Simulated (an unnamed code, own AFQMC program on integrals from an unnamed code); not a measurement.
# The gallium atom (doublet): AFQMC on the coupled-cluster ladder, aug-cc-pVTZ

Aim: compute the gallium atom (doublet) with auxiliary-field quantum Monte Carlo on the same integrals as coupled cluster, and set the energies side by side.

Computed with the unnamed code, Gaussian basis, and an in-house AFQMC program on its integrals; all values are calculated. Level: aug-cc-pVTZ, frozen cores.

Plan: Full CI; PBE (unrestricted); r2SCAN (unrestricted); PBE0 (unrestricted); CCSD(T) on UHF; B3LYP (unrestricted); wB97M-V (unrestricted); B2PLYP (unrestricted); Full CI; Full CI (quartet); Phaseless AFQMC, CISD trial on UHF; Phaseless AFQMC, single-determinant trial on UHF; Free-projection AFQMC, CISD trial on UHF.

**1. The atom**

A free atom, in its lowest state of this spin that the program finds. No spin-orbit coupling is included. The filled d shell of Ga may be among the frozen orbitals whatever the setting's name suggests; the logs give the count.

1 atom, charge 0, spin multiplicity 2.

**2. Full CI**

Input file in.yaml:

```yaml
crystal:
  periodic: [false, false, false]
  atoms:
    - {symbol: Ga, position_ang: [0.000000, 0.000000, 0.000000]}
basis:
  gaussian: {orbitals: aug-cc-pVTZ}
magnetization: {spin_polarized: false, initial_magnetization: 1}
correlation: {method: fci, electrons: outside_noble_gas}
```

Run with:

```bash
$ dft run in.yaml --threads 1 --pin off --events-out ev --progress --plain --max-ram 24576MiB --backend cuda --devices 0, --max-vram 18GiB
```

Standard output:

```text
Functional definition: HF
  name "HF"
  cite "Fock, Z. Phys. 61, 126 (1930) doi:10.1007/BF01340294"
  parent pbe
  exchange = exact_x
  correlation = 0
566 factors; integrals over basis functions are off by at most 3.7e-8 eV
mean field evaluation 1: about -52334.1915 eV, gradient 2.4e0 eV
mean field evaluation 2: about -52334.1915 eV, gradient 2.4e0 eV
mean field evaluation 4: about -52334.5114 eV, gradient 1.5e0 eV
mean field evaluation 8: about -52334.5394 eV, gradient 2.4e-1 eV
mean field evaluation 16: about -52331.3318 eV, gradient 5.6e0 eV
mean field evaluation 32: about -52334.5441 eV, gradient 3.9e-1 eV
mean field evaluation 64: about -52328.3589 eV, gradient 1.2e-1 eV
mean field evaluation 96: about -52334.5399 eV, gradient 1.5e-6 eV
mean field -52334.53993001 eV, -1923.2588688027 hartree, gradient 1.5e-6 eV, S^2 0.750000; 7 other end points of the search recorded, 0 dependent functions left out
mean field evaluation 128: about -52334.6257 eV, gradient 1.9e-3 eV
14 core orbitals not correlated: weight in the atoms' cores, before any rotation towards them, 1.000 or more for the frozen orbitals, at most 0.000 for the correlated occupied ones
reference -52334.53993001 eV, -1923.2588688027 hartree; 2, 1 occupied and 43, 44 virtual orbitals, 566 factors
state -52335.92711140 eV, -1923.3098467783 hartree
Total energy: -52335.92711140 eV, -1923.3098467783 hartree
```

It took 4.7 s on 1 × NVIDIA H100 80GB HBM3 with 1 thread of AMD EPYC 7R13 (Zen 3), shared host; peak host memory 1.6 GiB.

From the report: 5,674 determinants, symmetry B3u.

**3. PBE (unrestricted)**

Input file in.yaml:

```yaml
crystal:
  periodic: [false, false, false]
  atoms:
    - {symbol: Ga, position_ang: [0.000000, 0.000000, 0.000000]}
basis:
  gaussian: {orbitals: aug-cc-pVTZ}
magnetization: {spin_polarized: true, initial_magnetization: 1}
hamiltonian: {xc: {name: PBE}}
output: {orbitals: {seedname: orbitals}}
```

Run with:

```bash
$ dft run in.yaml --threads 1 --pin off --events-out ev --progress --plain --max-ram 8192MiB --backend cpu
```

Standard output:

```text
Functional definition: PBE
  name "PBE"
  cite "Perdew, Burke & Ernzerhof, Phys. Rev. Lett. 77, 3865 (1996) doi:10.1103/PhysRevLett.77.3865"
  parent pbe
  parameter kappa = 0.804
  parameter beta = 0.06672455060314922
  exchange = pbe_x(kappa = kappa, mu = beta*pi^2/3)
  correlation = pbe_c(beta = beta)
437 factors; their error is unknown
mean field evaluation 1: about -52369.3898 eV, gradient 1.1e1 eV
mean field evaluation 2: about -52369.3878 eV, gradient 1.2e1 eV
mean field evaluation 4: about -52369.6912 eV, gradient 8.0e-2 eV
mean field evaluation 8: about -52369.6851 eV, gradient 2.1e-4 eV
mean field evaluation 16: about -52369.6851 eV, gradient 2.2e-4 eV
mean field -52369.68513686 eV, -1924.5504313323 hartree, gradient 1.4e-5 eV, S^2 0.752268; 1 other end points of the search recorded, 0 dependent functions left out
reference -52369.68518491 eV, -1924.5504330980 hartree; 16, 15 occupied and 43, 44 virtual orbitals, 437 factors
Total energy: -52369.68518491 eV, -1924.5504330980 hartree
```

Run time: 1.3 s. Hardware: 1 thread of AMD EPYC 7R13 (Zen 3), shared host; peak memory 1.6 GiB.

From the report: ⟨S²⟩ of the determinant 0.752 (pure doublet: 0.75).

**4. r2SCAN (unrestricted)**

Changes to in.yaml since step 3:

```diff
@@ -7,3 +7,2 @@
 magnetization: {spin_polarized: true, initial_magnetization: 1}
-hamiltonian: {xc: {name: PBE}}
-output: {orbitals: {seedname: orbitals}}
+hamiltonian: {xc: {name: r2SCAN}}
```

Launched as before.

Standard output:

```text
Functional definition: r2SCAN
  name "r2SCAN"
  cite "Furness, Kaplan, Ning, Perdew & Sun, J. Phys. Chem. Lett. 11, 8208 (2020) doi:10.1021/acs.jpclett.0c02405"
  cite "Furness, Kaplan, Ning, Perdew & Sun, J. Phys. Chem. Lett. 11, 9248 (2020) doi:10.1021/acs.jpclett.0c03077"
  parent r2scan
  parameter k0 = 0.174
  parameter k1 = 0.065
  parameter a1 = 4.9479
  exchange = r2scan_x(k0 = k0, k1 = k1, a1 = a1)
  correlation = r2scan_c
437 factors; their error is unknown
mean field evaluation 1: about -52376.9971 eV, gradient 7.8e0 eV
mean field evaluation 2: about -52377.0572 eV, gradient 7.4e0 eV
mean field evaluation 4: about -52377.1770 eV, gradient 1.1e-1 eV
mean field evaluation 8: about -52377.1685 eV, gradient 3.2e-4 eV
mean field evaluation 16: about -52377.1685 eV, gradient 1.3e-4 eV
mean field -52377.16847930 eV, -1924.8254390945 hartree, gradient 3.8e-5 eV, S^2 0.756010; 1 other end points of the search recorded, 0 dependent functions left out
reference -52377.16850142 eV, -1924.8254399073 hartree; 16, 15 occupied and 43, 44 virtual orbitals, 437 factors
Total energy: -52377.16850142 eV, -1924.8254399073 hartree
```

It took 2.6 s on 1 thread of AMD EPYC 7R13 (Zen 3), shared host; peak memory 1.6 GiB.

From the report: ⟨S²⟩ of the determinant 0.756 (pure doublet: 0.75).

**5. PBE0 (unrestricted)**

Changes to in.yaml since step 4:

```diff
@@ -7,2 +7,3 @@
 magnetization: {spin_polarized: true, initial_magnetization: 1}
-hamiltonian: {xc: {name: r2SCAN}}
+hamiltonian: {xc: {name: PBE0}}
+output: {orbitals: {seedname: orbitals}}
```

The command is unchanged.

Standard output:

```text
Functional definition: PBE0
  name "PBE0"
  cite "Adamo & Barone, J. Chem. Phys. 110, 6158 (1999) doi:10.1063/1.478522"
  cite "Perdew, Burke & Ernzerhof, Phys. Rev. Lett. 77, 3865 (1996) doi:10.1103/PhysRevLett.77.3865"
  parent pbe
  parameter a = 0.25
  parameter kappa = 0.804
  parameter beta = 0.06672455060314922
  exchange = (1 - a)*pbe_x(kappa = kappa, mu = beta*pi^2/3) + a*exact_x
  correlation = pbe_c(beta = beta)
479 factors; their error is unknown
mean field evaluation 1: about -52370.3890 eV, gradient 5.9e0 eV
mean field evaluation 2: about -52370.4383 eV, gradient 4.8e0 eV
mean field evaluation 4: about -52370.4888 eV, gradient 7.3e-2 eV
mean field evaluation 8: about -52370.7340 eV, gradient 4.6e-4 eV
mean field evaluation 16: about -52370.7340 eV, gradient 4.0e-4 eV
mean field -52370.73395752 eV, -1924.5889747806 hartree, gradient 3.8e-6 eV, S^2 0.753749; 1 other end points of the search recorded, 0 dependent functions left out
reference -52370.73399070 eV, -1924.5889759999 hartree; 16, 15 occupied and 43, 44 virtual orbitals, 479 factors
Total energy: -52370.73399070 eV, -1924.5889759999 hartree
```

Run time: 1.5 s. Hardware: 1 thread of AMD EPYC 7R13 (Zen 3), shared host; peak memory 1.6 GiB.

From the report: ⟨S²⟩ of the determinant 0.754 (pure doublet: 0.75).

**6. CCSD(T) on UHF**

Changes to in.yaml since step 5:

```diff
@@ -7,3 +7,2 @@
 magnetization: {spin_polarized: true, initial_magnetization: 1}
-hamiltonian: {xc: {name: PBE0}}
-output: {orbitals: {seedname: orbitals}}
+correlation: {method: ccsd_t, electrons: outside_noble_gas, hamiltonian_folder: ham}
```

Run with:

```bash
$ dft run in.yaml --threads 1 --pin off --events-out ev --progress --plain --max-ram 24576MiB --backend cuda --devices 0, --max-vram 18GiB
```

Standard output (excerpt; [...] marks lines left out):

```text
Functional definition: HF
  name "HF"
  cite "Fock, Z. Phys. 61, 126 (1930) doi:10.1007/BF01340294"
  parent pbe
[...]
381 factors; integrals over basis functions are off by at most 1.5e-4 eV
[...]
mean field -52334.62574687 eV, -1923.2620225140 hartree, gradient 2.3e-6 eV, S^2 0.763168; 5 other end points of the search recorded, 0 dependent functions left out
determinant -52334.62574687 eV, -1923.2620225140 hartree, with singles and doubles -52335.94056458 eV, -1923.3103411737 hartree
determinant -52331.76037666 eV, -1923.1567221010 hartree, with singles and doubles -52332.94342745 eV, -1923.2001984157 hartree
14 core orbitals not correlated: weight in the atoms' cores, before any rotation towards them, 1.000 or more for the frozen orbitals, at most 0.000 for the correlated occupied ones
reference -52334.62574687 eV, -1923.2620225140 hartree; 2, 1 occupied and 43, 44 virtual orbitals, 381 factors
second order -0.91685321 eV of doubles, -0.00000000 eV of singles
cycle   1  -1.26852661 eV  change   -4.7e-2 eV  update   1.5e-2
[...]
cycle   8  -1.27187263 eV  change    1.8e-7 eV  update   1.8e-6
perturbative correction -0.02458607 eV, -0.0009035212 hartree
Total energy: -52335.92220557 eV, -1923.3096664925 hartree
```

Wall time 6 s (1 × NVIDIA H100 80GB HBM3 with 1 thread of AMD EPYC 7R13 (Zen 3), shared host); peak host memory 1.6 GiB.

From the report: ⟨S²⟩ of the determinant 0.763 (pure doublet: 0.75); correlation -1.2965 eV; T1 0.014; largest double amplitude 0.05.

This run also writes the integrals to the folder ham.

**7. B3LYP (unrestricted)**

Changes to in.yaml since step 6:

```diff
@@ -7,2 +7,2 @@
 magnetization: {spin_polarized: true, initial_magnetization: 1}
-correlation: {method: ccsd_t, electrons: outside_noble_gas, hamiltonian_folder: ham}
+hamiltonian: {xc: {name: B3LYP}}
```

Run with:

```bash
$ dft run in.yaml --threads 1 --pin off --events-out ev --progress --plain --max-ram 8192MiB --backend cpu
```

Standard output (excerpt; [...] marks lines left out):

```text
Functional definition: B3LYP
  name "B3LYP"
  cite "Stephens, Devlin, Chabalowski & Frisch, J. Phys. Chem. 98, 11623 (1994) doi:10.1021/j100096a001"
  cite "Becke, Phys. Rev. A 38, 3098 (1988) doi:10.1103/PhysRevA.38.3098"
  cite "Lee, Yang & Parr, Phys. Rev. B 37, 785 (1988) doi:10.1103/PhysRevB.37.785"
  cite "Vosko, Wilk & Nusair, Can. J. Phys. 58, 1200 (1980) doi:10.1139/p80-159"
[...]
479 factors; their error is unknown
[...]
mean field -52379.12978320 eV, -1924.8975156831 hartree, gradient 2.5e-5 eV, S^2 0.752347; 1 other end points of the search recorded, 0 dependent functions left out
reference -52379.12996427 eV, -1924.8975223375 hartree; 16, 15 occupied and 43, 44 virtual orbitals, 479 factors
Total energy: -52379.12996427 eV, -1924.8975223375 hartree
```

It took 1.7 s on 1 thread of AMD EPYC 7R13 (Zen 3), shared host; peak memory 1.6 GiB.

From the report: ⟨S²⟩ of the determinant 0.752 (pure doublet: 0.75).

**8. wB97M-V (unrestricted)**

Changes to in.yaml since step 7:

```diff
@@ -7,2 +7,3 @@
 magnetization: {spin_polarized: true, initial_magnetization: 1}
-hamiltonian: {xc: {name: B3LYP}}
+hamiltonian: {xc: {name: wB97M-V}}
+output: {orbitals: {seedname: orbitals}}
```

The command is unchanged.

Standard output (excerpt; [...] marks lines left out):

```text
Functional definition: wB97M-V
  name "wB97M-V"
  cite "Mardirossian & Head-Gordon, J. Chem. Phys. 144, 214110 (2016) doi:10.1063/1.4952647"
  cite "Becke, J. Chem. Phys. 107, 8554 (1997) doi:10.1063/1.475007"
  cite "Vydrov & Van Voorhis, J. Chem. Phys. 133, 244103 (2010) doi:10.1063/1.3521275"
  # Of w^i u^j: cxij and so on, Table III.
[...]
  gx(w, u) = 1 - cx + cx01*u + cx10*w
  gss(w, u) = css00 + css04*u^4 + css10*w + css20*w^2 + css43*w^4*u^3
  gos(w, u) = cos00 + cos10*w + (cos20 + cos21*u)*w^2 + (cos60 + cos61*u)*w^6
[...]
      + integral(e_c_pw_mod_opposite_spin*gos(b97_w_opposite, b97_u_opposite)) + vv10(b, c)
467 factors; their error is unknown
125 factors; integrals over basis functions are off by at most 9.1e-4 eV
[...]
mean field -52374.88953516 eV, -1924.7416894418 hartree, gradient 5.0e-5 eV, S^2 0.752646; 0 other end points of the search recorded, 0 dependent functions left out
reference -52374.88958200 eV, -1924.7416911631 hartree; 16, 15 occupied and 43, 44 virtual orbitals, 467 factors
Total energy: -52374.88958200 eV, -1924.7416911631 hartree
```

Wall time 3.2 s (1 thread of AMD EPYC 7R13 (Zen 3), shared host); peak memory 1.6 GiB.

From the report: ⟨S²⟩ of the determinant 0.753 (pure doublet: 0.75).

[end of part 1 of 2]
